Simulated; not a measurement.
# NbZn3 (Pm-3m): charge-density difference against the sublattices in Python

Aim: a charge-density difference against the sublattices, for NbZn3 (Pm-3m), run from a script.

Computed with an electronic-structure code, driven from Python. Level of theory: DFT LDA, plane waves, PAW.

### 1 The system

It takes space group Pm-3m (No. 221, cubic). The conventional cell has a = 3.934 Å, b = 3.934 Å, c = 3.934 Å, α = 90.00°, β = 90.00°, γ = 90.00°. Nb (site symmetry m-3m) is surrounded by 12 Zn at 2.78 Å. Zn (site symmetry 4/mmm) has 4 Nb at 2.78 Å and 8 Zn at 2.78 Å in its first shell of neighbours.

The script holds or builds the structure itself.

### 2 The code

Contents of drho_nbzn3.py:

```python
"""Density of NbZn3 less that of its sublattices."""

import logging
import sys

import dft as az
import numpy as np

logging.basicConfig(stream=sys.stdout, format="%(levelname)s %(message)s")
logger = logging.getLogger("run")
logger.setLevel(logging.INFO)

VECTORS = np.array([
    [3.934, 0.0, 0.0],
    [0.0, 3.934, 0.0],
    [0.0, 0.0, 3.934],
])
SITES = [
    ("Nb", [0.0, 0.0, 0.0]),
    ("Zn", [0.0, 0.5, 0.5]),
    ("Zn", [0.5, 0.0, 0.5]),
    ("Zn", [0.5, 0.5, 0.0]),
]


def on_lattice(cell):
    crystal = az.Crystal(lattice=az.Lattice.of(cell))
    for symbol, position in SITES:
        crystal = crystal.atom(symbol, position)
    return crystal

# one cutoff and one grid for all runs, so that the fields can be subtracted
def solve(crystal):
    return (
        crystal.calculation()
        .functional("lda")
        .occupations("fermi_dirac", width=0.15)  # fractional filling near the Fermi level
        .basis(460, grid_basis="typed")
        .kpoints(6, 6, 6)  # sampling of the Brillouin zone
        .density()
        .run(threads=1)
    )


whole = solve(on_lattice(VECTORS))
difference = whole.density().channels[0].density_e_per_ang3.copy()
binding = whole.report["free_energy_ev"]
for element in ["Nb", "Zn"]:
    part = az.Crystal(lattice=az.Lattice.of(VECTORS))
    for symbol, position in SITES:
        if symbol == element:
            part = part.atom(symbol, position)
    alone = solve(part)
    difference -= alone.density().channels[0].density_e_per_ang3
    binding -= alone.report["free_energy_ev"]
    logger.info(f"{element} sublattice: {alone.report['n_electrons']:g} electrons, {alone.report['n_iterations']} iterations")

voxel = abs(np.linalg.det(VECTORS)) / difference.size
logger.info(f"energy of the crystal less its unpolarised sublattices: {binding / len(SITES):.4f} eV/atom")
logger.info(f"net charge of the difference {difference.sum() * voxel:.5f} e, charge rearranged {0.5 * np.abs(difference).sum() * voxel:.3f} e")
logger.info(f"extremes {difference.min():.4f} and {difference.max():.4f} e/A^3")
for (symbol, position) in SITES:
    index = tuple(int(round(p * n)) % n for p, n in zip(position, difference.shape))
    logger.info(f"  change of the pseudo-density at the grid point nearest {symbol}: {difference[index]:+.4f} e/A^3")
```

### 3 What the engine is handed

The package turns the script's settings into the engine's input (first run):

```yaml
crystal:
  lattice:
    - [3.934, 0.0, 0.0]
    - [0.0, 3.934, 0.0]
    - [0.0, 0.0, 3.934]
  atoms:
    - { symbol: Nb, position: [0.0, 0.0, 0.0] }
    - { symbol: Zn, position: [0.0, 0.5, 0.5] }
    - { symbol: Zn, position: [0.5, 0.0, 0.5] }
    - { symbol: Zn, position: [0.5, 0.5, 0.0] }
basis:
  ecutwfc: 460.0
  fft_grid_basis: typed
kpoints:
  mp_grid:
    grid: [6, 6, 6]
hamiltonian:
  xc: lda
scf:
  occupations:
    method: fermi_dirac
    width: 0.15
output:
  write_density: true
```

### 4 Launch

Launch:

```bash
$ python drho_nbzn3.py
```

Standard output:

```text
INFO Nb sublattice: 13 electrons, 6 iterations
INFO Zn sublattice: 36 electrons, 7 iterations
INFO energy of the crystal less its unpolarised sublattices: -2.0235 eV/atom
INFO net charge of the difference 0.00000 e, charge rearranged 0.718 e
INFO extremes -0.2387 and 0.1141 e/A^3
INFO   change of the pseudo-density at the grid point nearest Nb: -0.0837 e/A^3
INFO   change of the pseudo-density at the grid point nearest Zn: -0.1579 e/A^3
INFO   change of the pseudo-density at the grid point nearest Zn: -0.1579 e/A^3
INFO   change of the pseudo-density at the grid point nearest Zn: -0.1579 e/A^3
```

It took 8.3 s on 1 thread of Intel Xeon Platinum 8259CL at 2.50GHz (Skylake/Cascade Lake), shared host; peak memory 0.43 GiB.

### 5 What changed from run to run

The engine's inputs for the other runs:

Run 2, against run 1:

```diff
@@ -8,3 +7,0 @@
-    - { symbol: Zn, position: [0.0, 0.5, 0.5] }
-    - { symbol: Zn, position: [0.5, 0.0, 0.5] }
-    - { symbol: Zn, position: [0.5, 0.5, 0.0] }
```

Run 3, against run 1:

```diff
@@ -7 +6,0 @@
-    - { symbol: Nb, position: [0.0, 0.0, 0.0] }
```

### 6 What the script built

Run 3 starts from these 3 atoms:

```xyz
3
Lattice="3.934 0.000 0.000 0.000 3.934 0.000 0.000 0.000 3.934" Properties=species:S:1:pos:R:3 pbc="T T T"
Zn    0.000    1.967    1.967
Zn    1.967    0.000    1.967
Zn    1.967    1.967    0.000
```

### 7 The engine's runs

From the records of these 3 runs:

| run | system | energy (eV/atom) | volume (Å³/atom) | SCF cycles | CPU time (s) |
| --- | --- | --- | --- | --- | --- |
| 1 | NbZn3 (4 atoms) | -3545.5106 | 15.22 | 7 | 2.9 |
| 2 | Nb (1 atom) | -4436.2845 | 60.88 | 6 | 1.1 |
| 3 | Zn (3 atoms) | -3245.8880 | 20.29 | 7 | 2.8 |

Energies are free energies F = E - TS of the smeared occupations. Totals carry meaning only in balanced differences at one level of theory.

### 8 What came out

| quantity | value |
| --- | --- |
| crystal less its sublattices | -2.0235 eV/atom |
| runs compared | 3 |

In words: All 3 runs converged (6 to 7 cycles). What to keep in mind:
- For a metal this k-point mesh is coarse: on a finer one energies can move by several to tens of meV an atom and pressures by half a GPa or more, differences at one mesh by less.
- The fields are valence quantities on the plane-wave grid; their values near the nuclei depend on the potentials.
- Charge moved counts every rearrangement, bonding and polarisation too, and is no transfer between atoms; the bare sublattices are artificial references.
